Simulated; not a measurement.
**K6Ti: a trial structure relaxed**

Where does this trial cell of K6Ti go when cell and atoms are let free?

Method: DFT PBE, scalar-relativistic, plane waves, PAW.

### Step 1. The structure to begin with

Symmetry: Im-3m, No. 229, cubic system. Conventional cell: a = 8.518 Å, b = 8.518 Å, c = 8.518 Å, α = 90.00°, β = 90.00°, γ = 90.00°. Around K (site symmetry 4mm) lie 1 Ti at 2.48 Å. Ti (site symmetry m-3m) is surrounded by 6 K at 2.48 Å.

Structure file:

```cif
data_structure
_symmetry_space_group_name_H-M 'Im-3m'
_symmetry_Int_Tables_number 229
_cell_length_a 8.5179
_cell_length_b 8.5179
_cell_length_c 8.5179
_cell_angle_alpha 90.000
_cell_angle_beta 90.000
_cell_angle_gamma 90.000
_cell_volume 618.01
loop_
_atom_site_label
_atom_site_type_symbol
_atom_site_symmetry_multiplicity
_atom_site_Wyckoff_symbol
_atom_site_fract_x
_atom_site_fract_y
_atom_site_fract_z
_atom_site_occupancy
K1 K 12 e 0.29155 0.00000 0.00000 1
Ti1 Ti 2 a 0.00000 0.00000 0.00000 1
```

Recipe of the guess: species swapped into a database cell of RuF6 (Im-3m, No. 229), with Ti on the Ru sites and K on the F sites. The dimensions are guesses.

### Step 2. The guess as it stands, on a coarse mesh

File input.yaml:

```yaml
crystal:
  lattice:
    - [-4.25894349, 4.25894349, 4.25894349]
    - [4.25894349, -4.25894349, 4.25894349]
    - [4.25894349, 4.25894349, -4.25894349]
  atoms:
    - { symbol: K, position: [0.0, 0.29154766, 0.29154766] }
    - { symbol: K, position: [0.0, 0.70845234, 0.70845234] }
    - { symbol: K, position: [0.29154766, 0.0, 0.29154766] }
    - { symbol: K, position: [0.70845234, 0.0, 0.70845234] }
    - { symbol: K, position: [0.29154766, 0.29154766, 0.0] }
    - { symbol: K, position: [0.70845234, 0.70845234, 0.0] }
    - { symbol: Ti, position: [0.0, 0.0, 0.0] }
basis:
  ecutwfc: 420
kpoints:
  mp_grid: { grid: [4, 4, 4] }
hamiltonian:
  xc: pbe
scf:
  occupations: { method: gaussian, width: 0.1 }
  lower_state_search: "off"
output:
  forces: true
  stress: true
  eigenvalues: true
```

The run is started by

```console
$ dft run input.yaml --threads 1 --pin off --max-ram 2560MiB --backend cpu --events-out ev --progress --plain --runs-dir out
```

Standard output, cut to the lines that bear on the results:

```text
Warning: RAYON_NUM_THREADS=1 ignored (pool sized by the plan → 1); use --threads N
[...]
Pseudopotentials: kind: paw
Pseudopotential: K, paw, valence charge 9, recommended cutoff 420 eV (normal), K.paw
Pseudopotential: Ti, paw, valence charge 12, recommended cutoff 420 eV (normal), Ti.paw
Functional definition: PBE
[...]
Crystal: 7 atoms, lattice volume = 309.005 Å³
Basis set: ecut = 420 eV, 6051 PW (Γ), exchange–correlation on 100×100×100 points (8 copies of the dense FFT grid, shifted against one another)
Bands: 40, of which v1, the nominal top of the filled ones, is band 33 counted from 1 (32 counted from 0)
Symmetry: 48 space group operations
Space group: Im-3m (ITA 229), of the structure as read, at distance tolerance 6.8e-5 Å
[...]
Free energy (F): -11715.222665 eV
[...]
E sigma→0 (E₀):  -11715.185794 eV
Entropy (-TS):   -0.073742 eV (-10.535 meV/atom)
Fermi energy:    4.076088 eV
[...]
--- Forces (eV/Å), atoms counted from 1 ---
  atom   1  K      1.67891271    -0.00000000    -0.00000000
  atom   2  K     -1.67891271    -0.00000000    -0.00000000
  atom   3  K     -0.00000000     1.67891271     0.00000000
  atom   4  K      0.00000000    -1.67891271    -0.00000000
  atom   5  K      0.00000000    -0.00000000     1.67891271
  atom   6  K     -0.00000000     0.00000000    -1.67891271
  atom   7  Ti    -0.00000000     0.00000000     0.00000000
[...]
--- Stress (GPa, compression-positive) ---
        5.217200       0.000000       0.000000
       -0.000000       5.217200       0.000000
        0.000000       0.000000       5.217200
  P = ⅓ Tr σ = 5.2172 GPa (52.172 kbar)
--- Band table (eV; the first three rows and the last of 8) ---
[...]
```

Run time: 15 s. Hardware: 1 thread of Intel Xeon at 2.50GHz (Skylake/Cascade Lake), shared host; peak memory 0.53 GiB.

Read-out: pressure 5.2 GPa, largest force 1.68 eV/Å, gap on this mesh none (metal). A guess like this is first relaxed loosely on the coarse mesh.

(Part 1 of 3 ends here.)
